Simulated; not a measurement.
**C₂HBCl₂: one molecule under many settings**

How do the results and run time of C₂HBCl₂ respond when the settings are drawn wide?

Method: the settings change from run to run; program: unnamed code, Gaussian basis.

**1. The geometry**

The geometry comes from an earlier relaxation with PBE0-D4 in a triple-zeta def2 set; it is a stationary point.

SMILES `C#CB(Cl)Cl`, 6 atoms, charge 0, spin multiplicity 1.

Atoms are counted from 1 here; the program's logs count them from 0.

Bond lengths: C1–C2 1.206 Å, C1–H6 1.066 Å, C2–B3 1.506 Å, B3–Cl4 1.742 Å, B3–Cl5 1.742 Å. Angles: C2–C1–H6 180.0°, C1–C2–B3 180.0°, C2–B3–Cl4 120.2°, C2–B3–Cl5 120.2°, Cl4–B3–Cl5 119.6°.

**2. revPBE/cc-pVTZ-DK**

Set apart from the defaults: atoms shaken by 0.08 Å, a point charge of 0.50 e beside it.

in.yaml

```yaml
crystal:
  periodic: [false, false, false]
  atoms:
    - {symbol: C, position_ang: [-0.902139, 0.435766, 1.269280]}
    - {symbol: C, position_ang: [-0.350571, 0.090233, 0.132278]}
    - {symbol: B, position_ang: [0.614532, -0.213894, -0.754290]}
    - {symbol: Cl, position_ang: [0.806641, -1.827578, -1.412554]}
    - {symbol: Cl, position_ang: [1.601028, 1.119084, -1.499306]}
    - {symbol: H, position_ang: [-1.824192, 0.560540, 2.141006]}
basis:
  gaussian: {orbitals: cc-pVTZ-DK, point_charges: [{charge: 0.50, position_ang: [5.958, -0.701, 0.351]}]}
hamiltonian: {xc: {name: revPBE}}
output: {forces: true}
```

On the command line:

```bash
> dft run in.yaml --threads 4 --pin off --events-out ev --progress --plain --max-ram 10444MiB
```

The log of the run:

```text
Functional definition: revPBE
  name "revPBE"
  cite "Zhang & Yang, Phys. Rev. Lett. 80, 890 (1998) doi:10.1103/PhysRevLett.80.890"
  cite "Perdew, Burke & Ernzerhof, Phys. Rev. Lett. 77, 3865 (1996) doi:10.1103/PhysRevLett.77.3865"
  parameter kappa = 1.245
  parameter beta = 0.06672455060314922
  exchange = pbe_x(kappa = kappa, mu = beta*pi^2/3)
  correlation = pbe_c(beta = beta)
1159 factors; their error is unknown
mean field evaluation 1: about -27877.5426 eV, gradient 5.9e1 eV
mean field evaluation 2: about -27841.0381 eV, gradient 1.2e2 eV
mean field evaluation 4: about -27885.4803 eV, gradient 1.6e1 eV
mean field evaluation 8: about -27886.1716 eV, gradient 2.5e-1 eV
mean field evaluation 16: about -27886.1412 eV, gradient 3.1e-4 eV
mean field -27886.14122127 eV, -1024.7967879763 hartree, gradient 1.4e-5 eV, S^2 0.000000; 0 other end points of the search recorded, 0 dependent functions left out
the calculation of the forces begins
reference -27886.14126650 eV, -1024.7967896386 hartree; 26, 26 occupied and 146, 146 virtual orbitals, 1159 factors
Total energy: -27886.14126650 eV, -1024.7967896386 hartree
Relativity: scalar
Atom 0 at    -0.902139     0.435766     1.269280 Å, force    -1.368099    -1.160892    -2.427799 eV/Å
Atom 1 at    -0.350571     0.090233     0.132278 Å, force    -6.730818     3.083018    10.270257 eV/Å
Atom 2 at     0.614532    -0.213894    -0.754290 Å, force     4.672215    -0.720245    -5.290104 eV/Å
Atom 3 at     0.806641    -1.827578    -1.412554 Å, force     0.202832    -0.468169    -0.078024 eV/Å
Atom 4 at     1.601028     1.119084    -1.499306 Å, force    -0.034066    -0.379290     0.283467 eV/Å
Atom 5 at    -1.824192     0.560540     2.141006 Å, force     3.276988    -0.361241    -2.740116 eV/Å
Dipole moment:    -0.473529     0.031535     0.440175 e Å
```

Wall time 1.6 s (4 threads of Arm Neoverse V1, shared host); peak memory 0.4 GiB.

Largest force 12.660 eV/Å, dipole 3.11 D.

**3. LC-wPBE/def2-TZVPP**

Set apart from the defaults: multiplicity 3, atoms shaken by 0.08 Å.

in.yaml

```yaml
crystal:
  periodic: [false, false, false]
  atoms:
    - {symbol: C, position_ang: [-0.983593, 0.181679, 1.256627]}
    - {symbol: C, position_ang: [-0.233640, -0.060846, 0.329186]}
    - {symbol: B, position_ang: [0.673629, -0.309682, -0.888365]}
    - {symbol: Cl, position_ang: [0.873187, -1.871103, -1.455316]}
    - {symbol: Cl, position_ang: [1.590915, 1.148958, -1.478896]}
    - {symbol: H, position_ang: [-1.432040, 0.449957, 2.166443]}
basis:
  gaussian: {orbitals: def2-TZVPP}
magnetization: {spin_polarized: true, initial_magnetization: 2}
hamiltonian: {xc: {name: LC-wPBE}}
```

Same command.

The log of the run (excerpt; [...] marks lines left out):

```text
Functional definition: LC-wPBE
  name "LC-wPBE"
  cite "Vydrov & Scuseria, J. Chem. Phys. 125, 234109 (2006) doi:10.1063/1.2409292"
  cite "Heyd & Scuseria, J. Chem. Phys. 120, 7274 (2004) doi:10.1063/1.1668634"
  cite "Ernzerhof & Perdew, J. Chem. Phys. 109, 3313 (1998) doi:10.1063/1.476928"
  cite "Perdew, Burke & Ernzerhof, Phys. Rev. Lett. 77, 3865 (1996) doi:10.1103/PhysRevLett.77.3865"
  parent pbe
[...]
1176 factors; their error is unknown
288 factors; integrals over basis functions are off by at most 3.3e-5 eV
[...]
mean field -27800.47950636 eV, -1021.6487780169 hartree, gradient 3.1e-6 eV, S^2 2.007131; 2 other end points of the search recorded, 0 dependent functions left out
reference -27800.47950637 eV, -1021.6487780172 hartree; 27, 25 occupied and 164, 166 virtual orbitals, 1176 factors
Total energy: -27800.47950637 eV, -1021.6487780172 hartree
```

Wall time 10 s (4 threads of Arm Neoverse V1, shared host); peak memory 0.58 GiB.

⟨S²⟩ 2.007.

**4. BCCD(T)/def2-TZVP**

Set apart from the defaults: unrestricted orbitals, a point charge of 2.00 e beside it, the search for lower states set to full.

in.yaml

```yaml
crystal:
  periodic: [false, false, false]
  atoms:
    - {symbol: C, position_ang: [-1.021995, 0.288042, 1.274617]}
    - {symbol: C, position_ang: [-0.279691, 0.072561, 0.349529]}
    - {symbol: B, position_ang: [0.647786, -0.196681, -0.806273]}
    - {symbol: Cl, position_ang: [0.825421, -1.813925, -1.428405]}
    - {symbol: Cl, position_ang: [1.548872, 1.107420, -1.528382]}
    - {symbol: H, position_ang: [-1.678393, 0.478581, 2.092613]}
basis:
  gaussian: {orbitals: def2-TZVP, point_charges: [{charge: 2.00, position_ang: [5.156, -0.383, 0.214]}]}
magnetization: {spin_polarized: true, initial_magnetization: 0}
hamiltonian: {xc: {name: HF}}
correlation: {method: bccd_t}
scf: {lower_state_search: full}
```

The command is unchanged.

The log of the run (excerpt; [...] marks lines left out):

```text
Functional definition: HF
  name "HF"
  cite "Fock, Z. Phys. 61, 126 (1930) doi:10.1007/BF01340294"
  parent pbe
[...]
1070 factors; integrals over basis functions are off by at most 4.7e-4 eV
[...]
mean field -27758.66585543 eV, -1020.1121546876 hartree, gradient 1.2e-6 eV, S^2 0.000000; 2 other end points of the search recorded, 0 dependent functions left out
13 core orbitals not correlated: weight in the atoms' cores, before any rotation towards them, 1.000 or more for the frozen orbitals, at most 0.000 for the correlated occupied ones
reference -27758.66585543 eV, -1020.1121546876 hartree; 13, 13 occupied and 147, 147 virtual orbitals, 1070 factors
second order -20.58949313 eV of doubles, -0.00000000 eV of singles
cycle   1  -20.96960015 eV  change   -3.8e-1 eV  update   1.1e-1
[...]
cycle  10  -21.59086546 eV  change    2.9e-5 eV  update   2.6e-5
perturbative correction -1.15320040 eV, -0.0423793329 hartree
Total energy: -27781.40992128 eV, -1020.9479836911 hartree
```

Run time: 1.9 min. Hardware: 4 threads of Arm Neoverse V1, shared host; peak memory 4.7 GiB.

⟨S²⟩ 0.000.

**5. wPBEh/pcseg-2**

This run has multiplicity 3, atoms shaken by 0.03 Å, the search for lower states set to full.

in.yaml

```yaml
crystal:
  periodic: [false, false, false]
  atoms:
    - {symbol: C, position_ang: [-1.028347, 0.301083, 1.268527]}
    - {symbol: C, position_ang: [-0.313999, 0.092829, 0.366119]}
    - {symbol: B, position_ang: [0.622539, -0.176949, -0.819114]}
    - {symbol: Cl, position_ang: [0.834297, -1.824962, -1.387809]}
    - {symbol: Cl, position_ang: [1.602410, 1.132740, -1.573982]}
    - {symbol: H, position_ang: [-1.675972, 0.499928, 2.056265]}
basis:
  gaussian: {orbitals: pcseg-2}
magnetization: {spin_polarized: true, initial_magnetization: 2}
hamiltonian: {xc: {name: wPBEh}}
scf: {lower_state_search: full}
```

Launched as before.

The log of the run (excerpt; [...] marks lines left out):

```text
Functional definition: wPBEh
  name "wPBEh"
  cite "Heyd, Scuseria & Ernzerhof, J. Chem. Phys. 118, 8207 (2003) doi:10.1063/1.1564060"
  cite "Krukau, Vydrov, Izmaylov & Scuseria, J. Chem. Phys. 125, 224106 (2006) doi:10.1063/1.2404663"
  cite "Heyd & Scuseria, J. Chem. Phys. 120, 7274 (2004) doi:10.1063/1.1668634"
  cite "Ernzerhof & Perdew, J. Chem. Phys. 109, 3313 (1998) doi:10.1063/1.476928"
  cite "Perdew, Burke & Ernzerhof, Phys. Rev. Lett. 77, 3865 (1996) doi:10.1103/PhysRevLett.77.3865"
  parent pbe
[...]
1096 factors; their error is unknown
69 factors; integrals over basis functions are off by at most 6.0e-7 eV
[...]
mean field -27799.41047911 eV, -1021.6094919902 hartree, gradient 2.0e-6 eV, S^2 2.006072; 17 other end points of the search recorded, 0 dependent functions left out
reference -27799.41052092 eV, -1021.6094935267 hartree; 27, 25 occupied and 145, 147 virtual orbitals, 1096 factors
Total energy: -27799.41052092 eV, -1021.6094935267 hartree
```

It took 96 s on 4 threads of Arm Neoverse V1, shared host; peak memory 0.83 GiB.

⟨S²⟩ 2.006.

**6. HSE06/STO-3G**

This run has multiplicity 3, restricted open-shell orbitals.

in.yaml

```yaml
crystal:
  periodic: [false, false, false]
  atoms:
    - {symbol: C, position_ang: [-1.021995, 0.288042, 1.274617]}
    - {symbol: C, position_ang: [-0.279691, 0.072561, 0.349529]}
    - {symbol: B, position_ang: [0.647786, -0.196681, -0.806273]}
    - {symbol: Cl, position_ang: [0.825421, -1.813925, -1.428405]}
    - {symbol: Cl, position_ang: [1.548872, 1.107420, -1.528382]}
    - {symbol: H, position_ang: [-1.678393, 0.478581, 2.092613]}
basis:
  gaussian: {orbitals: STO-3G}
magnetization: {spin_polarized: false, initial_magnetization: 2}
hamiltonian: {xc: {name: HSE06}}
output: {forces: true}
```

Same command.

The log of the run (excerpt; [...] marks lines left out):

```text
Functional definition: HSE06
  name "HSE06"
  cite "Heyd, Scuseria & Ernzerhof, J. Chem. Phys. 118, 8207 (2003) doi:10.1063/1.1564060"
  cite "Krukau, Vydrov, Izmaylov & Scuseria, J. Chem. Phys. 125, 224106 (2006) doi:10.1063/1.2404663"
  cite "Heyd & Scuseria, J. Chem. Phys. 120, 7274 (2004) doi:10.1063/1.1668634"
  cite "Ernzerhof & Perdew, J. Chem. Phys. 109, 3313 (1998) doi:10.1063/1.476928"
  cite "Perdew, Burke & Ernzerhof, Phys. Rev. Lett. 77, 3865 (1996) doi:10.1103/PhysRevLett.77.3865"
  parent pbe
[...]
  # The whole range is PBE's own exchange, as in plane waves. The composition of these papers is wPBEh.
[...]
410 factors; integrals over basis functions are off by at most 8.4e-5 eV
61 factors; integrals over basis functions are off by at most 1.8e-7 eV
[...]
mean field -27489.33775168 eV, -1010.2145294319 hartree, gradient 1.4e-7 eV, S^2 2.000000; 12 other end points of the search recorded, 0 dependent functions left out
[...]
reference -27489.33777145 eV, -1010.2145301584 hartree; 27, 25 occupied and 7, 9 virtual orbitals, 410 factors
Total energy: -27489.33777145 eV, -1010.2145301584 hartree
Atom 0 at    -1.021995     0.288042     1.274617 Å, force    -6.626572     1.923608     8.258367 eV/Å
Atom 1 at    -0.279691     0.072561     0.349529 Å, force     8.019236    -2.327925    -9.993797 eV/Å
Atom 2 at     0.647786    -0.196681    -0.806273 Å, force    -1.858709     0.539564     2.316271 eV/Å
Atom 3 at     0.825421    -1.813925    -1.428405 Å, force     0.047156    -1.739441    -0.500535 eV/Å
Atom 4 at     1.548872     1.107420    -1.528382 Å, force     0.844605     1.480608    -0.610765 eV/Å
Atom 5 at    -1.678393     0.478581     2.092613 Å, force    -0.425716     0.123585     0.530459 eV/Å
Dipole moment:    -0.577671     0.167692     0.719878 e Å
```

It took 4.4 s on 4 threads of Arm Neoverse V1, shared host; peak memory 0.4 GiB.

Largest force 13.023 eV/Å, dipole 4.51 D.

**7. CAM-B3LYP/cc-pVTZ**

Options: unrestricted orbitals, atoms shaken by 0.15 Å.

in.yaml

```yaml
crystal:
  periodic: [false, false, false]
  atoms:
    - {symbol: C, position_ang: [-1.239846, 0.251832, 1.383566]}
    - {symbol: C, position_ang: [-0.234187, 0.468469, 0.582754]}
    - {symbol: B, position_ang: [0.765433, -0.242359, -1.016282]}
    - {symbol: Cl, position_ang: [1.002027, -1.907918, -1.380786]}
    - {symbol: Cl, position_ang: [1.474144, 1.117272, -1.466817]}
    - {symbol: H, position_ang: [-1.491222, 0.411492, 1.908611]}
basis:
  gaussian: {orbitals: cc-pVTZ}
magnetization: {spin_polarized: true, initial_magnetization: 0}
hamiltonian: {xc: {name: CAM-B3LYP}}
```

Launched as before.

The log of the run (excerpt; [...] marks lines left out):

```text
Functional definition: CAM-B3LYP
  name "CAM-B3LYP"
  cite "Yanai, Tew & Handy, Chem. Phys. Lett. 393, 51 (2004) doi:10.1016/j.cplett.2004.06.011"
  cite "Iikura, Tsuneda, Yanai & Hirao, J. Chem. Phys. 115, 3540 (2001) doi:10.1063/1.1383587"
  cite "Becke, Phys. Rev. A 38, 3098 (1988) doi:10.1103/PhysRevA.38.3098"
  cite "Lee, Yang & Parr, Phys. Rev. B 37, 785 (1988) doi:10.1103/PhysRevB.37.785"
  cite "Vosko, Wilk & Nusair, Can. J. Phys. 58, 1200 (1980) doi:10.1139/p80-159"
[...]
  # Exact exchange under (alpha + beta erf(omega r))/r, Becke's under what is left of 1/r.
[...]
1176 factors; their error is unknown
238 factors; integrals over basis functions are off by at most 1.4e-5 eV
[...]
mean field -27798.23678656 eV, -1021.5663595844 hartree, gradient 4.0e-5 eV, S^2 0.000000; 1 other end points of the search recorded, 0 dependent functions left out
reference -27798.23691215 eV, -1021.5663641999 hartree; 26, 26 occupied and 146, 146 virtual orbitals, 1176 factors
Total energy: -27798.23691215 eV, -1021.5663641999 hartree
```

Run time: 6 s. Hardware: 4 threads of Arm Neoverse V1, shared host; peak memory 0.6 GiB.

⟨S²⟩ 0.000.

**8. r2SCAN50/def2-TZVPP**

This run has unrestricted orbitals, D3(BJ) dispersion, high accuracy, the search for lower states set to off.

in.yaml

```yaml
crystal:
  periodic: [false, false, false]
  atoms:
    - {symbol: C, position_ang: [-1.021995, 0.288042, 1.274617]}
    - {symbol: C, position_ang: [-0.279691, 0.072561, 0.349529]}
    - {symbol: B, position_ang: [0.647786, -0.196681, -0.806273]}
    - {symbol: Cl, position_ang: [0.825421, -1.813925, -1.428405]}
    - {symbol: Cl, position_ang: [1.548872, 1.107420, -1.528382]}
    - {symbol: H, position_ang: [-1.678393, 0.478581, 2.092613]}
basis:
  gaussian: {orbitals: def2-TZVPP}
magnetization: {spin_polarized: true, initial_magnetization: 0}
hamiltonian: {xc: {name: r2SCAN50}, dispersion: d3bj}
accuracy: high
scf: {lower_state_search: off}
```

The command is unchanged.

The log of the run (excerpt; [...] marks lines left out):

```text
Warning: the engine holds no damping parameters fitted to this dispersion correction and functional, so the run takes those fitted to r2scan50 beside the three-body term, which d3bj leaves out (hamiltonian.dispersion, under Limitations)
Functional definition: r2SCAN50
  name "r2SCAN50"
  cite "Bursch, Neugebauer, Ehlert & Grimme, J. Chem. Phys. 156, 134105 (2022) doi:10.1063/5.0086040"
  cite "Furness, Kaplan, Ning, Perdew & Sun, J. Phys. Chem. Lett. 11, 8208 (2020) doi:10.1021/acs.jpclett.0c02405"
  cite "Furness, Kaplan, Ning, Perdew & Sun, J. Phys. Chem. Lett. 11, 9248 (2020) doi:10.1021/acs.jpclett.0c03077"
  parent r2scan
[...]
2950 factors; integrals over basis functions are off by at most 4.0e-8 eV
[...]
mean field -27809.80506503 eV, -1021.9914859768 hartree, gradient 7.5e-8 eV, S^2 0.000000; 0 other end points of the search recorded, 0 dependent functions left out
reference -27809.80506627 eV, -1021.9914860224 hartree; 26, 26 occupied and 165, 165 virtual orbitals, 2950 factors
Total energy: -27809.86403670 eV, -1021.9936531459 hartree
Checks for a lower state left out: stability, starts, cluster_reference, orbital_swaps, neighbouring_geometries, increment
```

It took 12 s on 4 threads of Arm Neoverse V1, shared host; peak memory 0.89 GiB.

⟨S²⟩ 0.000.

**9. B3LYP/cc-pVDZ**

Options: charge +1, multiplicity 2, relativity set to none, high accuracy.

Edit in.yaml of step 8 so:

```diff
@@ -10,6 +10,7 @@
 basis:
-  gaussian: {orbitals: def2-TZVPP}
-magnetization: {spin_polarized: true, initial_magnetization: 0}
-hamiltonian: {xc: {name: r2SCAN50}, dispersion: d3bj}
+  gaussian: {orbitals: cc-pVDZ}
+total_charge: 1
+magnetization: {spin_polarized: true, initial_magnetization: 1}
+hamiltonian: {xc: {name: B3LYP}, pseudopotentials: {relativity: none}}
 accuracy: high
-scf: {lower_state_search: off}
+output: {forces: true}
```

The command is unchanged.

The log of the run (excerpt; [...] marks lines left out):

```text
Functional definition: B3LYP
  name "B3LYP"
  cite "Stephens, Devlin, Chabalowski & Frisch, J. Phys. Chem. 98, 11623 (1994) doi:10.1021/j100096a001"
  cite "Becke, Phys. Rev. A 38, 3098 (1988) doi:10.1103/PhysRevA.38.3098"
  cite "Lee, Yang & Parr, Phys. Rev. B 37, 785 (1988) doi:10.1103/PhysRevB.37.785"
  cite "Vosko, Wilk & Nusair, Can. J. Phys. 58, 1200 (1980) doi:10.1139/p80-159"
[...]
1801 factors; integrals over basis functions are off by at most 3.3e-9 eV
[...]
mean field -27803.06046753 eV, -1021.7436265904 hartree, gradient 4.9e-8 eV, S^2 0.754305; 4 other end points of the search recorded, 0 dependent functions left out
[...]
reference -27803.06050615 eV, -1021.7436280099 hartree; 26, 25 occupied and 57, 58 virtual orbitals, 1801 factors
Total energy: -27803.06050615 eV, -1021.7436280099 hartree
Atom 0 at    -1.021995     0.288042     1.274617 Å, force    -2.019281     0.586166     2.516403 eV/Å
Atom 1 at    -0.279691     0.072561     0.349529 Å, force     2.293486    -0.665788    -2.858163 eV/Å
Atom 2 at     0.647786    -0.196681    -0.806273 Å, force     0.295515    -0.085796    -0.368227 eV/Å
Atom 3 at     0.825421    -1.813925    -1.428405 Å, force    -0.079770     0.004440     0.094594 eV/Å
Atom 4 at     1.548872     1.107420    -1.528382 Å, force    -0.071100     0.039384     0.093378 eV/Å
Atom 5 at    -1.678393     0.478581     2.092613 Å, force    -0.418851     0.121593     0.522016 eV/Å
Dipole moment:    -0.621004     0.180272     0.773887 e Å
```

It took 6 s on 4 threads of Arm Neoverse V1, shared host; peak memory 0.4 GiB.

Largest force 3.725 eV/Å, ⟨S²⟩ 0.754.

**10. B3LYP/def2-SVP**

Set apart from the defaults: charge +1, multiplicity 2, restricted open-shell orbitals.

Edit in.yaml of step 9 so:

```diff
@@ -10,7 +10,6 @@
 basis:
-  gaussian: {orbitals: cc-pVDZ}
+  gaussian: {orbitals: def2-SVP}
 total_charge: 1
-magnetization: {spin_polarized: true, initial_magnetization: 1}
-hamiltonian: {xc: {name: B3LYP}, pseudopotentials: {relativity: none}}
-accuracy: high
+magnetization: {spin_polarized: false, initial_magnetization: 1}
+hamiltonian: {xc: {name: B3LYP}}
 output: {forces: true}
```

Launched as before.

The log of the run (excerpt; [...] marks lines left out):

```text
Functional definition: B3LYP
  name "B3LYP"
  cite "Stephens, Devlin, Chabalowski & Frisch, J. Phys. Chem. 98, 11623 (1994) doi:10.1021/j100096a001"
  cite "Becke, Phys. Rev. A 38, 3098 (1988) doi:10.1103/PhysRevA.38.3098"
  cite "Lee, Yang & Parr, Phys. Rev. B 37, 785 (1988) doi:10.1103/PhysRevB.37.785"
  cite "Vosko, Wilk & Nusair, Can. J. Phys. 58, 1200 (1980) doi:10.1139/p80-159"
[...]
807 factors; integrals over basis functions are off by at most 1.2e-3 eV
[...]
mean field -27792.78819955 eV, -1021.3661277051 hartree, gradient 7.4e-6 eV, S^2 0.750000; 6 other end points of the search recorded, 0 dependent functions left out
[...]
reference -27792.78841415 eV, -1021.3661355915 hartree; 26, 25 occupied and 57, 58 virtual orbitals, 807 factors
Total energy: -27792.78841415 eV, -1021.3661355915 hartree
Atom 0 at    -1.021995     0.288042     1.274617 Å, force    -1.872070     0.543433     2.332931 eV/Å
Atom 1 at    -0.279691     0.072561     0.349529 Å, force     2.150136    -0.624175    -2.679499 eV/Å
Atom 2 at     0.647786    -0.196681    -0.806273 Å, force     0.370159    -0.107463    -0.461254 eV/Å
Atom 3 at     0.825421    -1.813925    -1.428405 Å, force    -0.071251     0.126325     0.115812 eV/Å
Atom 4 at     1.548872     1.107420    -1.528382 Å, force    -0.120044    -0.070766     0.122538 eV/Å
Atom 5 at    -1.678393     0.478581     2.092613 Å, force    -0.456931     0.132647     0.569473 eV/Å
Dipole moment:    -0.606608     0.176093     0.755947 e Å
```

It took 2.9 s on 4 threads of Arm Neoverse V1, shared host; peak memory 0.4 GiB.

Largest force 3.492 eV/Å.

**11. The runs in one table**

```
              level  charge  multiplicity               geometry  functions  energy (eV)     time
  revPBE/cc-pVTZ-DK       0             1   shaken, point charge        172   -27886.141    1.6 s
 LC-wPBE/def2-TZVPP       0             3                 shaken        191   -27800.480     10 s
  BCCD(T)/def2-TZVP       0             1  relaxed, point charge        173   -27781.410  1.9 min
      wPBEh/pcseg-2       0             3                 shaken        172   -27799.411     96 s
       HSE06/STO-3G       0             3                relaxed         34   -27489.338    4.4 s
  CAM-B3LYP/cc-pVTZ       0             1                 shaken        172   -27798.237      6 s
r2SCAN50/def2-TZVPP       0             1                relaxed        191   -27809.864     12 s
      B3LYP/cc-pVDZ       1             2                relaxed         83   -27803.061      6 s
     B3LYP/def2-SVP       1             2                relaxed         83   -27792.788    2.9 s
```

**12. What came out**

```
quantity                       value
    runs                           9
quickest    revPBE/cc-pVTZ-DK, 1.6 s
 slowest  BCCD(T)/def2-TZVP, 1.9 min
```

**Reading.** The runs differ in state or geometry as well as level, so their energies can't be set against each other. BCCD(T)/def2-TZVP took 75 times as long as revPBE/cc-pVTZ-DK. The jobs differ in tasks and options as well as level.
